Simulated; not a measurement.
# Ta2O5: a trial structure relaxed, part 3 of 3

Where does Ta2O5 go from the start given, structure reported for this formula (C2/c, No. 15)?

DFT PBE, scalar-relativistic, plane waves, PAW. Earlier steps stand in the parts before.

## (4) Full relaxation

input.yaml

```yaml
crystal:
  lattice:
    - [6.4643245787, -2.4625690822, 0.0]
    - [6.4643245787, 2.4625690822, 0.0]
    - [-1.2759479567, 0.0, 5.4456202519]
  atoms:
    - { symbol: Ta, position: [0.8944399622, 0.3875682179, 0.2684203101] }
    - { symbol: Ta, position: [0.6124317821, 0.1055600378, 0.2315796899] }
    - { symbol: Ta, position: [0.1055600378, 0.6124317821, 0.7315796899] }
    - { symbol: Ta, position: [0.3875682179, 0.8944399622, 0.7684203101] }
    - { symbol: O, position: [0.8906807526, 0.1093192474, 0.25] }
    - { symbol: O, position: [0.1093192474, 0.8906807526, 0.75] }
    - { symbol: O, position: [0.337705049, 0.4385861116, 0.0167934239] }
    - { symbol: O, position: [0.5614138884, 0.662294951, 0.4832065761] }
    - { symbol: O, position: [0.662294951, 0.5614138884, 0.9832065761] }
    - { symbol: O, position: [0.4385861116, 0.337705049, 0.5167934239] }
    - { symbol: O, position: [0.8637640411, 0.726983676, 0.3724087954] }
    - { symbol: O, position: [0.273016324, 0.1362359589, 0.1275912046] }
    - { symbol: O, position: [0.1362359589, 0.273016324, 0.6275912046] }
    - { symbol: O, position: [0.726983676, 0.8637640411, 0.8724087954] }
basis:
  ecutwfc: 420
kpoints:
  mp_grid: { grid: [6, 6, 4] }
hamiltonian:
  xc: pbe
scf:
  occupations: { method: gaussian, width: 0.02 }
output:
  forces: true
  stress: true
  eigenvalues: true
relax:
  adjacent_minimum: "off"
  f_tol: 0.01
  max_steps: 80
  cell: { stress_tol: 0.05 }
```

Standard output:

```text
Warning: RAYON_NUM_THREADS=1 ignored (pool sized by the plan → 1); use --threads N
Engine: dft, aarch64-unknown-linux-gnu
Pseudopotentials: kind: paw
Pseudopotential: Ta, paw, valence charge 13, recommended cutoff 420 eV (normal), Ta.paw
Pseudopotential: O, paw, valence charge 6, recommended cutoff 420 eV (normal), O.paw
Functional definition: PBE
  parameter kappa = 0.804
  parameter beta = 0.06672455060314922
  exchange = pbe_x(kappa = kappa, mu = beta*pi^2/3)
  correlation = pbe_c(beta = beta)
Crystal: 14 atoms, lattice volume = 173.376 Å³
Basis set: ecut = 420 eV, 3403 PW (Γ), exchange–correlation on 96×96×80 points (8 copies of the dense FFT grid, shifted against one another)
Bands: 70, of which v1, the nominal top of the filled ones, is band 56 counted from 1 (55 counted from 0)
Symmetry: 4 space group operations
Space group: C2/c (ITA 15), of the structure as read, at distance tolerance 5.6e-5 Å
k-points: 47 of 144
Non-local potential: Ta, projectors of the file, l = 0: 3, l = 1: 2, l = 2: 2, l = 3: 1
Non-local potential: O, projectors of the file, l = 0: 2, l = 1: 2, l = 2: 1
PAW form: soft (Blöchl's): semilocal exchange-correlation on the pseudo side does not see the compensation charge
PAW one-centre angular grid: Ta, 590 points (default); XC on 64 Gauss nodes
PAW one-centre angular grid: O, 110 points (default); XC on 64 Gauss nodes
Initial density: superposition of atomic densities (neutral atoms: chi_scale 0, normalization atom), corrected by the library's trained network
Initial wavefunctions: pseudopotential atomic-orbital guess
Functional: x = pbe(κ = 0.804, μ = 0.2195149727645171), c = pbe(β = 0.06672455060314922)
SCF iter   1: F=—  HF=-45418.297797 eV  |F-HF|=—  |Δ(HF+E_count)|=         —  Δρ=3.38e-3  dr2=1.38e-2  ethr=1.77e-3  ⟨swp⟩=6.0  Hψ=12548  notcnv=0  defer=95
preconditioner: auto → Resta (q_TF=auto, 2.537 Å⁻¹)  ε∞=6.0  [insulator: Δε(μ)=3.140 eV  Ē_g=11.322 eV  σ=0.020 eV  W_gap=1.00  n_scr=42 (ndim 8)  ℏωp=25.2 eV  f_vac=0.052  D(μ)=0.00/eV (n_scr^D=0)  ε∞_Penn≈6.0]
SCF iter   2: F=—  HF=-45418.297662 eV  |F-HF|=—  |Δ(HF+E_count)|=   1.35e-4  Δρ=1.72e-3  dr2=2.35e-3  ethr=1.23e-5  ⟨swp⟩=2.0  Hψ=5504  notcnv=0  defer=347
SCF iter   3: F=—  HF=-45418.298385 eV  |F-HF|=—  |Δ(HF+E_count)|=   7.23e-4  Δρ=8.33e-4  dr2=7.58e-4  ethr=2.10e-6  ⟨swp⟩=2.0  Hψ=4405  notcnv=0  defer=347
SCF iter   4: F=—  HF=-45418.298775 eV  |F-HF|=—  |Δ(HF+E_count)|=   3.90e-4  Δρ=1.48e-4  dr2=3.69e-5  ethr=6.77e-7  ⟨swp⟩=2.0  Hψ=4353  notcnv=0  defer=347
SCF iter   5: F=—  HF=-45418.298763 eV  |F-HF|=—  |Δ(HF+E_count)|=   1.18e-5  Δρ=9.04e-5  dr2=1.25e-5  ethr=3.30e-8  ⟨swp⟩=2.0  Hψ=4729  notcnv=0  defer=347
SCF iter   6: F=—  HF=-45418.298766 eV  |F-HF|=—  |Δ(HF+E_count)|=   2.80e-6  Δρ=2.52e-5  dr2=9.59e-7  ethr=1.11e-8  ⟨swp⟩=2.0  Hψ=4595  notcnv=0  defer=347
SCF iter   7: F=-45418.298766 eV  HF=-45418.298766 eV  |F-HF|=4.79e-8  |Δ(HF+E_count)|=   4.00e-7  Δρ=5.11e-6  dr2=5.73e-8  ethr=8.93e-11  ⟨swp⟩=9.9  Hψ=14563  notcnv=0
SCF 1 converged in 7 iterations: F = -45418.298766 eV  dr2 = 5.73e-8
relax step   1: F+E_penalty+E_count = -45418.29876648 eV  Δ(F+E_penalty+E_count) = +0.000e0 eV  max|allowed force component| = 2.235e-2 eV/Å  Δτ_max = 0.0000 Å  P = -0.170 GPa  Ω = 173.376 Å³  (7 SCF iters, dr2 threshold 1.00e-7 eV, accepted)
Crystal: 14 atoms, lattice volume = 173.343 Å³
Basis set: ecut = 420 eV, 3399 PW (Γ), exchange–correlation on 96×96×80 points (8 copies of the dense FFT grid, shifted against one another)
Initial density: handed on by an earlier stage of this run
Initial wavefunctions: those handed on with the density
iter 1 solved again at ethr=7.69e-8 eV; its pass at ethr=3.10e-3 eV (dr2=8.61e-5 eV) is discarded
SCF iter   1: F=—  HF=-45418.299094 eV  |F-HF|=—  |Δ(HF+E_count)|=         —  Δρ=3.26e-4  dr2=8.73e-5  ethr=7.69e-8  ⟨swp⟩=2.3  Hψ=12369  notcnv=0
preconditioner: auto → Resta (q_TF=auto, 2.537 Å⁻¹)  ε∞=6.0  [insulator: Δε(μ)=3.160 eV  Ē_g=11.336 eV  σ=0.020 eV  W_gap=1.00  n_scr=42 (ndim 8)  ℏωp=25.2 eV  f_vac=0.053  D(μ)=0.00/eV (n_scr^D=0)  ε∞_Penn≈6.0]
SCF iter   2: F=—  HF=-45418.299066 eV  |F-HF|=—  |Δ(HF+E_count)|=   2.75e-5  Δρ=1.73e-4  dr2=2.49e-5  ethr=7.69e-8  ⟨swp⟩=1.0  Hψ=3290  notcnv=0
SCF iter   3: F=—  HF=-45418.299065 eV  |F-HF|=—  |Δ(HF+E_count)|=   1.11e-6  Δρ=6.59e-5  dr2=6.94e-6  ethr=2.22e-8  ⟨swp⟩=2.0  Hψ=4847  notcnv=0
SCF iter   4: F=—  HF=-45418.299064 eV  |F-HF|=—  |Δ(HF+E_count)|=   1.15e-6  Δρ=1.38e-5  dr2=3.94e-7  ethr=6.19e-9  ⟨swp⟩=2.0  Hψ=4800  notcnv=0
SCF iter   5: F=-45418.299064 eV  HF=-45418.299064 eV  |F-HF|=1.87e-8  |Δ(HF+E_count)|=   6.93e-8  Δρ=5.36e-6  dr2=4.17e-8  ethr=1.05e-10  ⟨swp⟩=8.1  Hψ=13754  notcnv=0
SCF 2 converged in 5 iterations: F = -45418.299064 eV  dr2 = 4.17e-8
relax step   2: F+E_penalty+E_count = -45418.29906413 eV  Δ(F+E_penalty+E_count) = -2.977e-4 eV  max|allowed force component| = 5.874e-3 eV/Å  Δτ_max = 0.0023 Å  P = +0.016 GPa  Ω = 173.343 Å³  energy of the carried Pulay correction = +1.434e-4 eV  (5 SCF iters, dr2 threshold 1.17e-7 eV, accepted)
Crystal: 14 atoms, lattice volume = 173.358 Å³
iter 1 solved again at ethr=5.71e-9 eV; its pass at ethr=3.10e-3 eV (dr2=6.40e-6 eV) is discarded
SCF iter   1: F=—  HF=-45418.299035 eV  |F-HF|=—  |Δ(HF+E_count)|=         —  Δρ=7.45e-5  dr2=5.40e-6  ethr=5.71e-9  ⟨swp⟩=3.0  Hψ=14190  notcnv=0
preconditioner: auto → Resta (q_TF=auto, 2.537 Å⁻¹)  ε∞=6.0  [insulator: Δε(μ)=3.160 eV  Ē_g=11.337 eV  σ=0.020 eV  W_gap=1.00  n_scr=42 (ndim 8)  ℏωp=25.2 eV  f_vac=0.053  D(μ)=0.00/eV (n_scr^D=0)  ε∞_Penn≈6.0]
SCF iter   2: F=—  HF=-45418.299018 eV  |F-HF|=—  |Δ(HF+E_count)|=   1.70e-5  Δρ=4.25e-5  dr2=1.74e-6  ethr=4.82e-9  ⟨swp⟩=1.1  Hψ=3297  notcnv=0
SCF iter   3: F=—  HF=-45418.299019 eV  |F-HF|=—  |Δ(HF+E_count)|=   3.12e-7  Δρ=2.68e-5  dr2=1.18e-6  ethr=1.55e-9  ⟨swp⟩=2.0  Hψ=4988  notcnv=0
SCF iter   4: F=—  HF=-45418.299018 eV  |F-HF|=—  |Δ(HF+E_count)|=   1.83e-7  Δρ=4.16e-6  dr2=2.11e-8  ethr=1.06e-9  ⟨swp⟩=2.0  Hψ=4689  notcnv=0
SCF iter   5: F=-45418.299018 eV  HF=-45418.299018 eV  |F-HF|=7.93e-10  |Δ(HF+E_count)|=   1.32e-8  Δρ=1.39e-6  dr2=3.16e-9  ethr=1.09e-11  ⟨swp⟩=7.6  Hψ=13219  notcnv=0
SCF 3 converged in 5 iterations: F = -45418.299018 eV  dr2 = 3.16e-9
relax step   3: F+E_penalty+E_count = -45418.29901841 eV  Δ(F+E_penalty+E_count) = +4.572e-5 eV  max|allowed force component| = 4.705e-3 eV/Å  Δτ_max = 0.0007 Å  P = +0.026 GPa  Ω = 173.358 Å³  energy of the carried Pulay correction = +7.526e-5 eV  (5 SCF iters, dr2 threshold 1.22e-8 eV, accepted)
Initial wavefunctions: pseudopotential atomic-orbital guess (no wavefunctions were taken with the density)
iter 1 solved again at ethr=5.07e-8 eV; its pass at ethr=3.10e-3 eV (dr2=5.67e-5 eV) is discarded
SCF iter   1: F=—  HF=-45418.298977 eV  |F-HF|=—  |Δ(HF+E_count)|=         —  Δρ=1.92e-5  dr2=2.14e-8  ethr=5.07e-8  ⟨swp⟩=4.0  Hψ=22500  notcnv=0
preconditioner: auto → Resta (q_TF=auto, 2.537 Å⁻¹)  ε∞=6.0  [insulator: Δε(μ)=3.160 eV  Ē_g=11.338 eV  σ=0.020 eV  W_gap=1.00  n_scr=42 (ndim 8)  ℏωp=25.2 eV  f_vac=0.053  D(μ)=0.00/eV (n_scr^D=0)  ε∞_Penn≈6.0]
SCF iter   2: F=—  HF=-45418.298968 eV  |F-HF|=—  |Δ(HF+E_count)|=   9.00e-6  Δρ=9.79e-6  dr2=5.99e-9  ethr=1.91e-11  ⟨swp⟩=2.9  Hψ=6956  notcnv=0
SCF iter   3: F=—  HF=-45418.298971 eV  |F-HF|=—  |Δ(HF+E_count)|=   2.65e-6  Δρ=2.32e-6  dr2=2.14e-9  ethr=5.34e-12  ⟨swp⟩=2.0  Hψ=5170  notcnv=0
SCF iter   4: F=-45418.298971 eV  HF=-45418.298971 eV  |F-HF|=2.18e-10  |Δ(HF+E_count)|=   1.18e-7  Δρ=2.34e-7  dr2=9.03e-11  ethr=1.00e-12  ⟨swp⟩=3.4  Hψ=13048  notcnv=0
SCF 4 converged in 4 iterations: F = -45418.298971 eV  dr2 = 9.03e-11
relax step   4: F+E_penalty+E_count = -45418.29897078 eV  Δ(F+E_penalty+E_count) = +4.764e-5 eV  max|allowed force component| = 4.726e-3 eV/Å  Δτ_max = 0.0000 Å  P = +0.025 GPa  Ω = 173.358 Å³  stress off target by 3.73e-2 GPa  SCF on the basis re-selected at this cell (its energy is not comparable with the rows above)  (4 SCF iters)
basis re-selected at this cell: Δ(F+E_penalty+E_count) = +4.764e-5 eV, ΔP = -0.001 GPa vs the last step (what re-selecting the basis moved, of the pressure what is left beyond the Pulay correction that the steps carried, after the strain that the cell walked since its last selection, with what the two solves' SCF thresholds leave and, on support functions, any second-order correction that the steps lacked; it is no measure of the basis error at this ecutwfc). This SCF's stress stands 3.73e-2 GPa from its target on what of the cell is left free (relax.cell.stress_tol is 5.00e-2 GPa) and its largest allowed force component is 4.73e-3 eV/Å (relax.f_tol is 1.00e-2 eV/Å): within both
SCF converged after 4 iterations
Free energy (F): -45418.298971 eV
Harris-Foulkes:  -45418.298971 eV  (|F-HF|=2.18e-10)
Internal energy: -45418.298971 eV  (E = F + TS)
E sigma→0 (E₀):  -45418.298971 eV
Fermi energy:    9.934014 eV
--- Per-component energies (eV) ---
  E_band       = -910.221467
  E_kinetic    = 3196.950307
  E_local      = -7174.416942  (includes V_loc(G=0)·N_el)
  E_nonlocal   = 536.551113
  E_hartree    = 2544.385285
  E_xc         = -1604.869473
  E_vxc        = -1748.231015  (∫ρ·V_xc dr)
  E_paw        = -35168.108912  (= ΣΔE_a)
  E_vpaw       = -809.870303  (= ΣTr[D̂ρ^β])
  E_aug_tail   = 0.025243  (compensation charges beyond the density's cutoff)
  E_ewald      = -7748.815591
  E_smearing   = -0.000000  (= −TS)
  E_closure    = -0.000000  (closes the sum)
  Σ components = -45418.298971   (vs F -45418.298971, Δ=0.00e0)
--- Forces (eV/Å), atoms counted from 1 ---
  atom   1  Ta     0.00090111    -0.00472579    -0.00023527
  atom   2  Ta    -0.00090111    -0.00472579     0.00023527
  atom   3  Ta    -0.00090111     0.00472579     0.00023527
  atom   4  Ta     0.00090111     0.00472579    -0.00023527
  atom   5  O      0.00000000    -0.00072032     0.00000000
  atom   6  O     -0.00000000     0.00072032    -0.00000000
  atom   7  O      0.00035860    -0.00107234    -0.00008908
  atom   8  O     -0.00035860    -0.00107234     0.00008908
  atom   9  O     -0.00035860     0.00107234     0.00008908
  atom  10  O      0.00035860     0.00107234    -0.00008908
  atom  11  O      0.00389183     0.00366310    -0.00200661
  atom  12  O     -0.00389183     0.00366310     0.00200661
  atom  13  O     -0.00389183    -0.00366310     0.00200661
  atom  14  O      0.00389183    -0.00366310    -0.00200661
  max |Σ_I F_I| component: 4.34e-19 eV/Å
--- Stress (GPa, compression-positive) ---
        0.035985       0.000000      -0.005735
        0.000000       0.027284       0.000000
       -0.005735       0.000000       0.013128
  P = ⅓ Tr σ = 0.0255 GPa (0.255 kbar)
--- Band table (eV; the first three rows and the last of 47) ---
  k-point 0: bands = ["-59.0822", "-59.0765", "-59.0764", "-59.0760", "-25.7834", "-25.7825", "-25.7319", "-25.7218", "-25.6844", "-25.6736", "-25.6019", "-25.5813", "-25.5767", "-25.5688", "-25.5631", "-25.5419", "-9.5549", "-8.6915", "-8.6775", "-8.4434", "-8.1769", "-8.0514", "-7.7532", "-7.6335", "-7.5079", "-7.4908", "2.8060", "3.1779", "3.3650", "3.5470", "3.6673", "3.6763", "3.7679", "3.9802", "4.3214", "4.7248", "4.9146", "5.1134", "5.2439", "5.7156", "6.0638", "6.1654", "6.5031", "6.5222", "6.5248", "6.5361", "6.9580", "7.0533", "7.2113", "7.2647", "7.5629", "7.6446", "7.6832", "7.8404", "7.9905", "8.3543", "11.8065", "11.8822", "12.4188", "12.4478", "12.6231", "12.9127", "13.1848", "13.4110", "13.6072", "13.7503", "14.5616", "15.0385", "15.0668", "15.5925"]
  k-point 1: bands = ["-59.0815", "-59.0778", "-59.0761", "-59.0756", "-25.7761", "-25.7709", "-25.7172", "-25.7060", "-25.6780", "-25.6758", "-25.6158", "-25.6084", "-25.5835", "-25.5792", "-25.5598", "-25.5438", "-9.3763", "-8.6678", "-8.5379", "-8.3561", "-8.1483", "-8.0733", "-7.8807", "-7.7613", "-7.6816", "-7.6185", "3.0443", "3.2624", "3.3682", "3.5650", "3.8896", "3.9436", "4.0695", "4.2269", "4.5027", "4.5649", "4.8171", "5.1377", "5.2135", "5.5556", "5.5596", "6.0663", "6.0924", "6.5391", "6.5515", "6.6157", "6.7920", "6.8582", "6.9944", "7.1612", "7.3419", "7.6714", "7.6909", "7.8616", "7.9635", "8.2852", "11.9174", "12.1184", "12.4500", "12.5980", "12.6047", "13.0575", "13.1002", "13.5327", "13.9930", "14.0254", "14.3642", "14.7150", "15.6392", "15.6942"]
  k-point 2: bands = ["-59.0798", "-59.0798", "-59.0757", "-59.0757", "-25.7637", "-25.7637", "-25.6856", "-25.6856", "-25.6745", "-25.6745", "-25.6388", "-25.6388", "-25.5957", "-25.5957", "-25.5505", "-25.5505", "-8.9493", "-8.9493", "-8.2342", "-8.2342", "-8.0455", "-8.0455", "-7.9913", "-7.9913", "-7.8900", "-7.8900", "3.3463", "3.3463", "3.6239", "3.6239", "3.9047", "3.9047", "4.4652", "4.4652", "4.6555", "4.6555", "5.0166", "5.0166", "5.4184", "5.4184", "5.5658", "5.5658", "5.8512", "5.8512", "6.2399", "6.2399", "6.7572", "6.7572", "6.9378", "6.9378", "7.6504", "7.6504", "7.7740", "7.7740", "8.0787", "8.0787", "12.0806", "12.0806", "12.5065", "12.5065", "13.1091", "13.1091", "13.6711", "13.6711", "13.9032", "13.9032", "14.3589", "14.3589", "15.9796", "15.9796"]
  k-point 46: bands = ["-59.0793", "-59.0793", "-59.0762", "-59.0762", "-25.7487", "-25.7487", "-25.6902", "-25.6902", "-25.6674", "-25.6674", "-25.6148", "-25.6148", "-25.5972", "-25.5972", "-25.5914", "-25.5914", "-8.7552", "-8.7552", "-8.4000", "-8.4000", "-8.1773", "-8.1773", "-7.9425", "-7.9425", "-7.8500", "-7.8500", "3.2595", "3.2595", "3.6655", "3.6655", "3.9187", "3.9187", "4.5837", "4.5837", "4.6857", "4.6857", "5.1845", "5.1845", "5.2955", "5.2955", "5.6677", "5.6677", "5.8642", "5.8642", "6.1949", "6.1949", "6.5672", "6.5672", "6.9236", "6.9236", "7.4900", "7.4900", "7.9079", "7.9079", "8.0894", "8.0894", "11.6727", "11.6727", "12.8472", "12.8472", "13.0335", "13.0335", "13.8299", "13.8299", "13.9823", "13.9823", "14.3909", "14.3909", "15.7983", "15.7983"]
--- Relaxed structure (3 steps of the walk, 3 accepted, 1 SCFs on fresh bases) ---
  F+E_penalty+E_count = -45418.29897078 eV   max|allowed force component| = 4.726e-3 eV/Å   (the final SCF, on the basis selected at the relaxed cell)
  cell:  # Å, volume = 173.3585 Å³
    - [6.462383816637474, -2.462490694785675, 0.0034969443096694096]
    - [6.462383816637474, 2.462490694785675, 0.0034969443096694096]
    - [-1.2726190177089831, -1.2647075991176395e-19, 5.446189825567212]
  atoms:
    - { symbol: Ta, position: [0.8943637178869165, 0.3877013583530054, 0.2687455280027678] }
    - { symbol: Ta, position: [0.6122986416469947, 0.10563628211308358, 0.23125447199723226] }
    - { symbol: Ta, position: [0.1056362821130835, 0.6122986416469945, 0.7312544719972324] }
    - { symbol: Ta, position: [0.3877013583530053, 0.8943637178869164, 0.7687455280027676] }
    - { symbol: O, position: [0.8901578086826792, 0.10984219131732077, 0.25] }
    - { symbol: O, position: [0.10984219131732077, 0.8901578086826794, 0.75] }
    - { symbol: O, position: [0.33765516713547394, 0.43843202411429893, 0.01626459248349903] }
    - { symbol: O, position: [0.561567975885701, 0.662344832864526, 0.48373540751650096] }
    - { symbol: O, position: [0.6623448328645258, 0.5615679758857008, 0.983735407516501] }
    - { symbol: O, position: [0.4384320241142989, 0.3376551671354739, 0.5162645924834992] }
    - { symbol: O, position: [0.8636993457421964, 0.727128492247058, 0.3722885320149757] }
    - { symbol: O, position: [0.27287150775294167, 0.1363006542578033, 0.12771146798502417] }
    - { symbol: O, position: [0.1363006542578033, 0.27287150775294167, 0.6277114679850241] }
    - { symbol: O, position: [0.7271284922470581, 0.8636993457421965, 0.8722885320149759] }
```

Run time: 1.9 min. Hardware: 1 thread of an Arm CPU, shared host; peak memory 0.69 GiB.

The steps of the relaxation:

| step | energy from step 1 (eV/cell) | largest force component (eV/Å) | pressure (GPa) | volume (Å³) |
| --- | --- | --- | --- | --- |
| 1 | 0.0000 | 0.0224 | -0.17 | 173.38 |
| 2 | -0.0003 | 0.0059 | 0.02 | 173.34 |
| 3 | -0.0003 | 0.0047 | 0.03 | 173.36 |
| 4 | -0.0002 | 0.0047 | 0.03 | 173.36 |

Step 1 is the start. Step 4 repeats the geometry before it on a plane-wave basis chosen anew for that cell, so its energy need not be comparable with the rows above.

Lengths and angles in the start's conventional setting:

|  | before | after | change |
| --- | --- | --- | --- |
| a (Å) | 12.929 | 12.925 | 0.0 % |
| b (Å) | 4.925 | 4.925 | 0.0 % |
| c (Å) | 5.593 | 5.593 | 0.0 % |
| β (°) | 103.19 | 103.12 | -0.1 % |
| volume (Å³/atom) | 12.38 | 12.38 | 0.0 % |
| shortest distance (Å) | 1.847 | 1.846 | 0.0 % |
| space group (0.01 Å) | C2/c | C2/c | same |

Forces and stress were held to the start's 4 operations: a distortion of lower symmetry was not tested.

## (5) Results

This closing draws on all 3 parts. Changes of volume or cell count from the first structure of part 1.

Formation energies count from the elements, computed with the same settings in runs not shown here.

```
                          quantity                                                                        value
               cell (conventional)  a = 12.925 Å, b = 4.925 Å, c = 5.593 Å, α = 90.00°, β = 103.12°, γ = 90.00°
                       space group                                                                C2/c (No. 15)
                            volume                                                                12.38 Å³/atom
                   gap on the mesh                                                                      3.16 eV
formation energy from the elements                                                               -2.830 eV/atom
```

**Reading.** The space group stayed C2/c, and from the first guess the volume went from 11.87 to 12.38 Å³/atom. With -2.83 eV/atom it lies under the elements, which doesn't yet make it stable against other compounds of them. These runs have no spin-orbit coupling; with Ta it would split and shift bands.

The gaps are Kohn-Sham values of a semilocal functional, not quasiparticle or optical gaps. Such gaps usually fall short of the measured ones.
